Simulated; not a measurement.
# GaW2F: what a guessed cell relaxes into, part 2 of 3

The task: take a trial cell of GaW2F to zero force and stress.

DFT PBE, scalar-relativistic, plane waves, PAW. Earlier steps stand in the parts before.

### 3 Coarse relaxation

input.yaml reads:

```yaml
crystal:
  lattice:
    - [3.40317237, 0.0, 0.0]
    - [-1.70158618, 2.94723372, 0.0]
    - [0.0, 0.0, 5.81564614]
  atoms:
    - { symbol: Ga, position: [0.0, 0.0, 0.5] }
    - { symbol: W, position: [0.66666667, 0.33333333, 0.77636456] }
    - { symbol: W, position: [0.33333333, 0.66666667, 0.22363544] }
    - { symbol: F, position: [0.0, 0.0, 0.0] }
basis:
  ecutwfc: 420
kpoints:
  mp_grid: { grid: [6, 6, 4] }
hamiltonian:
  xc: pbe
scf:
  occupations: { method: gaussian, width: 0.1 }
  lower_state_search: "off"
output:
  forces: true
  stress: true
  eigenvalues: true
relax:
  adjacent_minimum: "off"
  f_tol: 0.04
  max_steps: 70
  cell: { stress_tol: 0.4 }
```

Launch:

```sh
dft run input.yaml --threads 1 --pin off --max-ram 2560MiB --backend cpu --events-out ev --progress --plain --runs-dir out
```

What it wrote:

```text
Warning: RAYON_NUM_THREADS=1 ignored (pool sized by the plan → 1); use --threads N
Engine: dft, x86_64-unknown-linux-gnu
Pseudopotentials: kind: paw
Pseudopotential: Ga, paw, valence charge 13, recommended cutoff 420 eV (normal), Ga.paw
Pseudopotential: W, paw, valence charge 14, recommended cutoff 420 eV (normal), W.paw
Pseudopotential: F, paw, valence charge 7, recommended cutoff 420 eV (normal), F.paw
Functional definition: PBE
  parameter kappa = 0.804
  parameter beta = 0.06672455060314922
  exchange = pbe_x(kappa = kappa, mu = beta*pi^2/3)
  correlation = pbe_c(beta = beta)
Crystal: 4 atoms, lattice volume = 58.331 Å³
Basis set: ecut = 420 eV, 1135 PW (Γ), exchange–correlation on 48×48×80 points (8 copies of the dense FFT grid, shifted against one another)
Bands: 29, of which v1, the nominal top of the filled ones, is band 24 counted from 1 (23 counted from 0)
Symmetry: 12 space group operations
Space group: P-3m1 (ITA 164), of the structure as read, at distance tolerance 3.9e-5 Å
k-points: 24 of 144
Non-local potential: Ga, projectors of the file, l = 0: 2, l = 1: 2, l = 2: 3, l = 3: 1
Non-local potential: W, projectors of the file, l = 0: 3, l = 1: 2, l = 2: 2, l = 3: 1
Non-local potential: F, projectors of the file, l = 0: 2, l = 1: 2, l = 2: 1
PAW form: soft (Blöchl's): semilocal exchange-correlation on the pseudo side does not see the compensation charge
PAW one-centre angular grid: Ga, 590 points (default); XC on 64 Gauss nodes
PAW one-centre angular grid: W, 590 points (default); XC on 64 Gauss nodes
PAW one-centre angular grid: F, 110 points (default); XC on 64 Gauss nodes
Initial density: superposition of atomic densities (neutral atoms: chi_scale 0, normalization atom), corrected by the library's trained network
Initial wavefunctions: pseudopotential atomic-orbital guess
Functional: x = pbe(κ = 0.804, μ = 0.2195149727645171), c = pbe(β = 0.06672455060314922)
SCF iter   1: F=—  HF=-25354.371169 eV  |F-HF|=—  |Δ(HF+E_count)|=         —  Δρ=7.32e-3  dr2=3.00e-2  ethr=1.77e-3  ⟨swp⟩=5.1  Hψ=2911  notcnv=0
preconditioner: auto → Kerker (q_TF=auto, 2.641 Å⁻¹)  [metal: Δε(μ)=0.007 eV  Ē_g=10.393 eV  σ=0.100 eV  W_gap=0.04  n_scr=22 (ndim 8)  ℏωp=27.5 eV  f_vac=0.000  D(μ)=5.02/eV (n_scr^D=66)]
SCF iter   2: F=—  HF=-25354.367917 eV  |F-HF|=—  |Δ(HF+E_count)|=   3.25e-3  Δρ=4.16e-3  dr2=9.76e-3  ethr=6.24e-5  ⟨swp⟩=1.0  Hψ=888  notcnv=0
SCF iter   3: F=—  HF=-25354.366896 eV  |F-HF|=—  |Δ(HF+E_count)|=   1.02e-3  Δρ=1.31e-3  dr2=1.04e-3  ethr=2.03e-5  ⟨swp⟩=2.0  Hψ=1046  notcnv=0
SCF iter   4: F=—  HF=-25354.366218 eV  |F-HF|=—  |Δ(HF+E_count)|=   6.78e-4  Δρ=4.00e-4  dr2=9.91e-5  ethr=2.16e-6  ⟨swp⟩=2.0  Hψ=1038  notcnv=0
SCF iter   5: F=—  HF=-25354.366234 eV  |F-HF|=—  |Δ(HF+E_count)|=   1.60e-5  Δρ=1.15e-4  dr2=4.45e-6  ethr=2.06e-7  ⟨swp⟩=2.0  Hψ=1050  notcnv=0
SCF iter   6: F=—  HF=-25354.366233 eV  |F-HF|=—  |Δ(HF+E_count)|=   5.48e-7  Δρ=3.49e-5  dr2=3.88e-7  ethr=9.28e-9  ⟨swp⟩=2.0  Hψ=1074  notcnv=0
SCF iter   7: F=-25354.366233 eV  HF=-25354.366233 eV  |F-HF|=1.52e-8  |Δ(HF+E_count)|=   3.31e-8  Δρ=9.36e-6  dr2=5.04e-8  ethr=2.08e-10  ⟨swp⟩=6.4  Hψ=2701  notcnv=0
SCF 1 converged in 7 iterations: F = -25354.366233 eV  dr2 = 5.04e-8
relax step   1: F+E_penalty+E_count = -25354.36623299 eV  Δ(F+E_penalty+E_count) = +0.000e0 eV  max|allowed force component| = 6.102e-1 eV/Å  Δτ_max = 0.0000 Å  P = +5.355 GPa  Ω = 58.331 Å³  (7 SCF iters, dr2 threshold 1.00e-7 eV, accepted)
Crystal: 4 atoms, lattice volume = 59.822 Å³
Basis set: ecut = 420 eV, 1173 PW (Γ), exchange–correlation on 48×48×80 points (8 copies of the dense FFT grid, shifted against one another)
Initial density: handed on by an earlier stage of this run
Initial wavefunctions: those handed on with the density
iter 1 solved again at ethr=2.16e-4 eV; its pass at ethr=3.10e-3 eV (dr2=1.04e-1 eV) is discarded
SCF iter   1: F=—  HF=-25354.643881 eV  |F-HF|=—  |Δ(HF+E_count)|=         —  Δρ=8.93e-3  dr2=1.04e-1  ethr=2.16e-4  ⟨swp⟩=1.0  Hψ=3908  notcnv=0
preconditioner: auto → Kerker (q_TF=auto, 2.630 Å⁻¹)  [metal: Δε(μ)=0.023 eV  Ē_g=10.182 eV  σ=0.100 eV  W_gap=0.13  n_scr=22 (ndim 8)  ℏωp=27.2 eV  f_vac=0.000  D(μ)=4.34/eV (n_scr^D=36)]
SCF iter   2: F=—  HF=-25354.633104 eV  |F-HF|=—  |Δ(HF+E_count)|=   1.08e-2  Δρ=5.43e-3  dr2=4.16e-2  ethr=2.16e-4  ⟨swp⟩=1.1  Hψ=698  notcnv=0
SCF iter   3: F=—  HF=-25354.627198 eV  |F-HF|=—  |Δ(HF+E_count)|=   5.91e-3  Δρ=2.19e-3  dr2=3.82e-3  ethr=8.66e-5  ⟨swp⟩=2.0  Hψ=1048  notcnv=0
SCF iter   4: F=—  HF=-25354.625369 eV  |F-HF|=—  |Δ(HF+E_count)|=   1.83e-3  Δρ=7.15e-4  dr2=3.39e-4  ethr=7.95e-6  ⟨swp⟩=2.0  Hψ=1054  notcnv=0
SCF iter   5: F=—  HF=-25354.625451 eV  |F-HF|=—  |Δ(HF+E_count)|=   8.24e-5  Δρ=2.30e-4  dr2=1.95e-5  ethr=7.07e-7  ⟨swp⟩=2.0  Hψ=1059  notcnv=0
SCF iter   6: F=—  HF=-25354.625453 eV  |F-HF|=—  |Δ(HF+E_count)|=   2.33e-6  Δρ=6.57e-5  dr2=2.03e-6  ethr=4.07e-8  ⟨swp⟩=2.0  Hψ=1111  notcnv=0
SCF iter   7: F=-25354.625453 eV  HF=-25354.625453 eV  |F-HF|=2.74e-8  |Δ(HF+E_count)|=   8.23e-8  Δρ=1.33e-5  dr2=9.87e-8  ethr=8.33e-10  ⟨swp⟩=6.9  Hψ=3263  notcnv=0
SCF 2 converged in 7 iterations: F = -25354.625453 eV  dr2 = 9.87e-8
relax step   2: F+E_penalty+E_count = -25354.62545325 eV  Δ(F+E_penalty+E_count) = -2.592e-1 eV  max|allowed force component| = 1.761e-1 eV/Å  Δτ_max = 0.0275 Å  P = -1.090 GPa  Ω = 59.822 Å³  energy of the carried Pulay correction = -2.189e-3 eV  (7 SCF iters, dr2 threshold 4.00e-7 eV, accepted)
Crystal: 4 atoms, lattice volume = 59.318 Å³
Basis set: ecut = 420 eV, 1161 PW (Γ), exchange–correlation on 48×48×80 points (8 copies of the dense FFT grid, shifted against one another)
iter 1 solved again at ethr=1.03e-4 eV; its pass at ethr=3.10e-3 eV (dr2=4.95e-2 eV) is discarded
SCF iter   1: F=—  HF=-25354.892031 eV  |F-HF|=—  |Δ(HF+E_count)|=         —  Δρ=8.40e-3  dr2=5.00e-2  ethr=1.03e-4  ⟨swp⟩=1.5  Hψ=4161  notcnv=0
preconditioner: auto → Kerker (q_TF=auto, 2.634 Å⁻¹)  [metal: Δε(μ)=0.043 eV  Ē_g=10.337 eV  σ=0.100 eV  W_gap=0.24  n_scr=22 (ndim 8)  ℏωp=27.3 eV  f_vac=0.000  D(μ)=2.98/eV (n_scr^D=36)]
SCF iter   2: F=—  HF=-25354.885482 eV  |F-HF|=—  |Δ(HF+E_count)|=   6.55e-3  Δρ=4.91e-3  dr2=2.07e-2  ethr=1.03e-4  ⟨swp⟩=1.2  Hψ=700  notcnv=0
SCF iter   3: F=—  HF=-25354.880986 eV  |F-HF|=—  |Δ(HF+E_count)|=   4.50e-3  Δρ=1.49e-3  dr2=1.72e-3  ethr=4.32e-5  ⟨swp⟩=2.0  Hψ=1138  notcnv=0
SCF iter   4: F=—  HF=-25354.880246 eV  |F-HF|=—  |Δ(HF+E_count)|=   7.39e-4  Δρ=6.15e-4  dr2=3.64e-4  ethr=3.57e-6  ⟨swp⟩=2.0  Hψ=1147  notcnv=0
SCF iter   5: F=—  HF=-25354.880328 eV  |F-HF|=—  |Δ(HF+E_count)|=   8.13e-5  Δρ=3.02e-4  dr2=4.82e-5  ethr=7.59e-7  ⟨swp⟩=2.0  Hψ=1079  notcnv=0
SCF iter   6: F=—  HF=-25354.880326 eV  |F-HF|=—  |Δ(HF+E_count)|=   1.40e-6  Δρ=5.65e-5  dr2=2.45e-6  ethr=1.00e-7  ⟨swp⟩=2.0  Hψ=944  notcnv=0
SCF iter   7: F=-25354.880326 eV  HF=-25354.880326 eV  |F-HF|=1.84e-8  |Δ(HF+E_count)|=   3.24e-7  Δρ=1.12e-5  dr2=7.75e-8  ethr=8.33e-10  ⟨swp⟩=7.3  Hψ=3675  notcnv=0
SCF 3 converged in 7 iterations: F = -25354.880326 eV  dr2 = 7.75e-8
relax step   3: F+E_penalty+E_count = -25354.88032592 eV  Δ(F+E_penalty+E_count) = -2.549e-1 eV  max|allowed force component| = 1.837e-1 eV/Å  Δτ_max = 0.0158 Å  P = -1.368 GPa  Ω = 59.318 Å³  energy of the carried Pulay correction = -1.456e-3 eV  (7 SCF iters, dr2 threshold 4.00e-7 eV, accepted)
[... from here on, the SCF cycles and remarks between the steps are left out ...]
relax step   4: F+E_penalty+E_count = -25355.11653564 eV  Δ(F+E_penalty+E_count) = -2.362e-1 eV  max|allowed force component| = 3.543e-1 eV/Å  Δτ_max = 0.0061 Å  P = +0.620 GPa  Ω = 58.154 Å³  energy of the carried Pulay correction = +2.624e-4 eV  (7 SCF iters, dr2 threshold 4.00e-7 eV, accepted)
relax step   5: F+E_penalty+E_count = -25355.39725351 eV  Δ(F+E_penalty+E_count) = -2.807e-1 eV  max|allowed force component| = 3.278e-1 eV/Å  Δτ_max = 0.0190 Å  P = +2.829 GPa  Ω = 57.092 Å³  energy of the carried Pulay correction = +1.862e-3 eV  (8 SCF iters, dr2 threshold 4.00e-7 eV, accepted)
relax step   6: F+E_penalty+E_count = -25355.80880701 eV  Δ(F+E_penalty+E_count) = -4.116e-1 eV  max|allowed force component| = 5.483e-1 eV/Å  Δτ_max = 0.0143 Å  P = +3.902 GPa  Ω = 56.142 Å³  energy of the carried Pulay correction = +3.316e-3 eV  (8 SCF iters, dr2 threshold 4.00e-7 eV, accepted)
relax step   7: F+E_penalty+E_count = -25356.20875129 eV  Δ(F+E_penalty+E_count) = -3.999e-1 eV  max|allowed force component| = 6.134e-1 eV/Å  Δτ_max = 0.0199 Å  P = +4.426 GPa  Ω = 55.118 Å³  energy of the carried Pulay correction = +4.912e-3 eV  (8 SCF iters, dr2 threshold 4.00e-7 eV, accepted)
relax step   8: F+E_penalty+E_count = -25356.41231488 eV  Δ(F+E_penalty+E_count) = -2.036e-1 eV  max|allowed force component| = 2.707e-1 eV/Å  Δτ_max = 0.0479 Å  P = +0.846 GPa  Ω = 55.035 Å³  energy of the carried Pulay correction = +5.043e-3 eV  (9 SCF iters, dr2 threshold 4.00e-7 eV, accepted)
relax step   9: F+E_penalty+E_count = -25356.42044151 eV  Δ(F+E_penalty+E_count) = -8.127e-3 eV  max|allowed force component| = 1.490e-2 eV/Å  Δτ_max = 0.0104 Å  P = -0.937 GPa  Ω = 55.149 Å³  energy of the carried Pulay correction = +4.864e-3 eV  (8 SCF iters, dr2 threshold 4.00e-7 eV, accepted)
relax step  10: F+E_penalty+E_count = -25356.42132684 eV  Δ(F+E_penalty+E_count) = -8.853e-4 eV  max|allowed force component| = 2.849e-3 eV/Å  Δτ_max = 0.0002 Å  P = +0.525 GPa  Ω = 54.808 Å³  energy of the carried Pulay correction = +5.401e-3 eV  (7 SCF iters, dr2 threshold 4.00e-7 eV, accepted)
relax step  11: F+E_penalty+E_count = -25356.42137576 eV  Δ(F+E_penalty+E_count) = -4.892e-5 eV  max|allowed force component| = 1.275e-3 eV/Å  Δτ_max = 0.0000 Å  P = +0.001 GPa  Ω = 54.940 Å³  energy of the carried Pulay correction = +5.192e-3 eV  (6 SCF iters, dr2 threshold 4.00e-7 eV, accepted)
relax step  12: F+E_penalty+E_count = -25357.05012583 eV  Δ(F+E_penalty+E_count) = -6.288e-1 eV  max|allowed force component| = 2.335e-2 eV/Å  Δτ_max = 0.0000 Å  P = +10.511 GPa  Ω = 54.940 Å³  stress off target by 2.90e1 GPa  SCF on the basis re-selected at this cell (its energy is not comparable with the rows above)  (9 SCF iters)
relax step  13: F+E_penalty+E_count = -25357.33312350 eV  Δ(F+E_penalty+E_count) = -2.830e-1 eV  max|allowed force component| = 4.398e-2 eV/Å  Δτ_max = 0.0027 Å  P = +6.004 GPa  Ω = 55.980 Å³  energy of the carried Pulay correction = -1.211e-3 eV  (8 SCF iters, dr2 threshold 4.00e-7 eV, accepted)
relax step  14: F+E_penalty+E_count = -25357.46601776 eV  Δ(F+E_penalty+E_count) = -1.329e-1 eV  max|allowed force component| = 7.824e-2 eV/Å  Δτ_max = 0.0027 Å  P = +1.744 GPa  Ω = 57.214 Å³  energy of the carried Pulay correction = -2.703e-3 eV  (8 SCF iters, dr2 threshold 4.00e-7 eV, accepted)
relax step  15: F+E_penalty+E_count = -25357.47797118 eV  Δ(F+E_penalty+E_count) = -1.195e-2 eV  max|allowed force component| = 1.777e-2 eV/Å  Δτ_max = 0.0062 Å  P = +0.333 GPa  Ω = 57.723 Å³  energy of the carried Pulay correction = -3.313e-3 eV  (7 SCF iters, dr2 threshold 4.00e-7 eV, accepted)
relax step  16: F+E_penalty+E_count = -25357.48976047 eV  Δ(F+E_penalty+E_count) = -1.179e-2 eV  max|allowed force component| = 1.679e-2 eV/Å  Δτ_max = 0.0000 Å  P = +0.675 GPa  Ω = 57.723 Å³  stress off target by 1.14e0 GPa  SCF on the basis re-selected at this cell (its energy is not comparable with the rows above)  (7 SCF iters)
relax step  17: F+E_penalty+E_count = -25357.49009019 eV  Δ(F+E_penalty+E_count) = -3.297e-4 eV  max|allowed force component| = 4.950e-3 eV/Å  Δτ_max = 0.0005 Å  P = -0.047 GPa  Ω = 57.958 Å³  energy of the carried Pulay correction = -3.627e-4 eV  (7 SCF iters, dr2 threshold 4.00e-7 eV, accepted)
iter 1 solved again at ethr=2.40e-8 eV; its pass at ethr=3.10e-3 eV (dr2=1.15e-5 eV) is discarded
SCF iter   1: F=—  HF=-25357.490482 eV  |F-HF|=—  |Δ(HF+E_count)|=         —  Δρ=9.67e-5  dr2=2.31e-7  ethr=2.40e-8  ⟨swp⟩=3.5  Hψ=4877  notcnv=0
preconditioner: auto → Kerker (q_TF=auto, 2.644 Å⁻¹)  [metal: Δε(μ)=0.030 eV  Ē_g=10.487 eV  σ=0.100 eV  W_gap=0.17  n_scr=12 (ndim 8)  ℏωp=27.6 eV  f_vac=0.000  D(μ)=4.09/eV (n_scr^D=50)]
SCF iter   2: F=—  HF=-25357.490498 eV  |F-HF|=—  |Δ(HF+E_count)|=   1.52e-5  Δρ=4.91e-5  dr2=7.36e-8  ethr=4.82e-10  ⟨swp⟩=2.0  Hψ=936  notcnv=0
SCF iter   3: F=—  HF=-25357.490503 eV  |F-HF|=—  |Δ(HF+E_count)|=   5.04e-6  Δρ=3.99e-6  dr2=7.07e-9  ethr=1.53e-10  ⟨swp⟩=2.1  Hψ=832  notcnv=0
SCF iter   4: F=—  HF=-25357.490503 eV  |F-HF|=—  |Δ(HF+E_count)|=   9.27e-9  Δρ=1.88e-6  dr2=2.78e-9  ethr=1.47e-11  ⟨swp⟩=2.0  Hψ=962  notcnv=0
iter 5 did not close the SCF: its close was put off for the readings that it lacked (scf_convergence_deferred on its scf_iter line)
SCF iter   5: F=-25357.490503 eV  HF=-25357.490503 eV  |F-HF|=5.93e-10  |Δ(HF+E_count)|=   2.67e-9  Δρ=9.77e-7  dr2=1.19e-9  ethr=5.80e-12  ⟨swp⟩=2.0  Hψ=832  notcnv=0
SCF iter   6: F=-25357.490503 eV  HF=-25357.490503 eV  |F-HF|=5.82e-11  |Δ(HF+E_count)|=  1.67e-10  Δρ=5.89e-7  dr2=4.44e-10  ethr=2.47e-12  ⟨swp⟩=2.4  Hψ=2233  notcnv=0
SCF 18 converged in 6 iterations: F = -25357.490503 eV  dr2 = 4.44e-10
relax step  18: F+E_penalty+E_count = -25357.49050261 eV  Δ(F+E_penalty+E_count) = -4.124e-4 eV  max|allowed force component| = 4.862e-3 eV/Å  Δτ_max = 0.0000 Å  P = -0.045 GPa  Ω = 57.958 Å³  stress off target by 6.54e-2 GPa  SCF on the basis re-selected at this cell (its energy is not comparable with the rows above)  (6 SCF iters)
basis re-selected at this cell: Δ(F+E_penalty+E_count) = -4.124e-4 eV, ΔP = +0.001 GPa vs the last step (what re-selecting the basis moved, of the pressure what is left beyond the Pulay correction that the steps carried, after the strain that the cell walked since its last selection, with what the two solves' SCF thresholds leave and, on support functions, any second-order correction that the steps lacked; it is no measure of the basis error at this ecutwfc). This SCF's stress stands 6.54e-2 GPa from its target on what of the cell is left free (relax.cell.stress_tol is 4.00e-1 GPa) and its largest allowed force component is 4.86e-3 eV/Å (relax.f_tol is 4.00e-2 eV/Å): within both
SCF converged after 6 iterations
Free energy (F): -25357.490503 eV
Harris-Foulkes:  -25357.490503 eV  (|F-HF|=5.82e-11)
Internal energy: -25357.470055 eV  (E = F + TS)
E sigma→0 (E₀):  -25357.480279 eV
Entropy (-TS):   -0.020448 eV (-5.112 meV/atom)
Fermi energy:    16.606166 eV
--- Per-component energies (eV) ---
  E_band       = -242.169973
  E_kinetic    = 1219.576678
  E_local      = -3535.805658  (includes V_loc(G=0)·N_el)
  E_nonlocal   = 501.779939
  E_hartree    = 1466.840465
  E_xc         = -680.504581
  E_vxc        = -635.032967  (∫ρ·V_xc dr)
  E_paw        = -19313.802925  (= ΣΔE_a)
  E_vpaw       = -726.370916  (= ΣTr[D̂ρ^β])
  E_aug_tail   = 0.001776  (compensation charges beyond the density's cutoff)
  E_ewald      = -5015.555750
  E_smearing   = -0.020448  (= −TS)
  E_closure    = -0.000000  (closes the sum)
  Σ components = -25357.490503   (vs F -25357.490503, Δ=0.00e0)
--- Forces (eV/Å), atoms counted from 1 ---
  atom   1  Ga     0.00000000    -0.00000000     0.00000000
  atom   2  W      0.00000000     0.00000000    -0.00486165
  atom   3  W      0.00000000    -0.00000000     0.00486165
  atom   4  F      0.00000000    -0.00000000     0.00000000
  max |Σ_I F_I| component: 3.47e-18 eV/Å
--- Stress (GPa, compression-positive) ---
       -0.065409       0.000000       0.000000
        0.000000      -0.065409       0.000000
        0.000000       0.000000      -0.005652
  P = ⅓ Tr σ = -0.0455 GPa (-0.455 kbar)
--- Band table (eV; the first three rows and the last of 24) ---
  k-point 0: bands = ["-57.6242", "-57.6241", "-22.0776", "-22.0613", "-21.2566", "-21.2566", "-21.2565", "-21.2565", "-8.5527", "1.7704", "1.8076", "1.8076", "2.0620", "2.0620", "5.7472", "7.5653", "10.7336", "10.8507", "11.3931", "11.3931", "13.6612", "16.0189", "16.0189", "16.0949", "16.0949", "17.0263", "19.0868", "19.0868", "19.2134"]
  k-point 1: bands = ["-57.6242", "-57.6241", "-22.0763", "-22.0627", "-21.2566", "-21.2566", "-21.2565", "-21.2565", "-8.5526", "1.7702", "1.8076", "1.8076", "2.0620", "2.0620", "5.6662", "7.8862", "9.8541", "11.3932", "11.3932", "11.4803", "13.6419", "16.0003", "16.0003", "16.1147", "16.1147", "17.3537", "19.0682", "19.0682", "19.2311"]
  k-point 2: bands = ["-57.6242", "-57.6241", "-22.0745", "-22.0645", "-21.2566", "-21.2566", "-21.2565", "-21.2565", "-8.5524", "1.7701", "1.8076", "1.8076", "2.0620", "2.0620", "5.5966", "8.4047", "9.1488", "11.3935", "11.3935", "11.7273", "13.6227", "15.9867", "15.9867", "16.1296", "16.1296", "17.8341", "19.0528", "19.0528", "19.2454"]
  k-point 23: bands = ["-57.5209", "-57.5209", "-22.0047", "-22.0026", "-21.9947", "-21.9947", "-21.8845", "-21.8845", "-8.0328", "1.8795", "1.8795", "1.9056", "1.9056", "2.0286", "9.2730", "9.4915", "9.4915", "12.3420", "13.6336", "13.6336", "13.8553", "15.4832", "15.4832", "15.6616", "15.9798", "15.9798", "16.8107", "19.4813", "19.8971"]
--- Relaxed structure (15 steps of the walk, 15 accepted, 3 SCFs on fresh bases) ---
  F+E_penalty+E_count = -25357.49050261 eV   max|allowed force component| = 4.862e-3 eV/Å   (the final SCF, on the basis selected at the relaxed cell)
  cell:  # Å, volume = 57.9579 Å³
    - [2.7942400526535294, -2.370222652358712e-9, -3.714421007728273e-17]
    - [-1.3971200242740915, 2.419882871055035, 1.8572105011354903e-17]
    - [-6.347535731041642e-17, -6.498136223181997e-34, 8.571449860931907]
  atoms:
    - { symbol: Ga, position: [0.0, 4.058663725997986e-35, 0.5000000000000001] }
    - { symbol: W, position: [0.6666666666666667, 0.33333333333333337, 0.7652251169385151] }
    - { symbol: W, position: [0.3333333333333333, 0.6666666666666667, 0.23477488306148503] }
    - { symbol: F, position: [-8.331996742575166e-37, -1.2414235490843605e-34, -3.721287588922558e-20] }
```

It took 2.5 min on 1 thread of AMD EPYC, shared host; peak memory 0.42 GiB.

The steps of the relaxation:

| step | E - E(step 1) (eV/cell) | largest force component (eV/Å) | pressure (GPa) | volume (Å³) |
| --- | --- | --- | --- | --- |
| 1 | 0.0000 | 0.6102 | 5.36 | 58.33 |
| 2 | -0.2592 | 0.1761 | -1.09 | 59.82 |
| 3 | -0.5141 | 0.1837 | -1.37 | 59.32 |
| 4 | -0.7503 | 0.3543 | 0.62 | 58.15 |
| 5 | -1.0310 | 0.3278 | 2.83 | 57.09 |
| 6 | -1.4426 | 0.5483 | 3.90 | 56.14 |
| 7 | -1.8425 | 0.6134 | 4.43 | 55.12 |
| 8 | -2.0461 | 0.2707 | 0.85 | 55.03 |
| 9 | -2.0542 | 0.0149 | -0.94 | 55.15 |
| 10 | -2.0551 | 0.0028 | 0.53 | 54.81 |
| 11 | -2.0551 | 0.0013 | 0.00 | 54.94 |
| 12 | -2.6839 | 0.0233 | 10.51 | 54.94 |
| 13 | -2.9669 | 0.0440 | 6.00 | 55.98 |
| 14 | -3.0998 | 0.0782 | 1.74 | 57.21 |
| 15 | -3.1117 | 0.0178 | 0.33 | 57.72 |
| 16 | -3.1235 | 0.0168 | 0.67 | 57.72 |
| 17 | -3.1239 | 0.0050 | -0.05 | 57.96 |
| 18 | -3.1243 | 0.0049 | -0.05 | 57.96 |

Step 1 is the start. Steps 12, 16, 18 each repeat the geometry before them on a plane-wave basis chosen anew, so the energy can jump there without any move.

|  | before | after | change |
| --- | --- | --- | --- |
| a (Å) | 3.403 | 2.794 | -17.9 % |
| b (Å) | 3.403 | 2.794 | -17.9 % |
| c (Å) | 5.816 | 8.571 | +47.4 % |
| volume (Å³/atom) | 14.58 | 14.49 | -0.6 % |
| shortest distance (Å) | 2.356 | 2.579 | +9.5 % |
| space group (0.01 Å) | P-3m1 | P-3m1 | same |

The run keeps the 12 symmetry operations of the start, so it could not have lowered the symmetry.

(Part 2 of 3 ends here.)
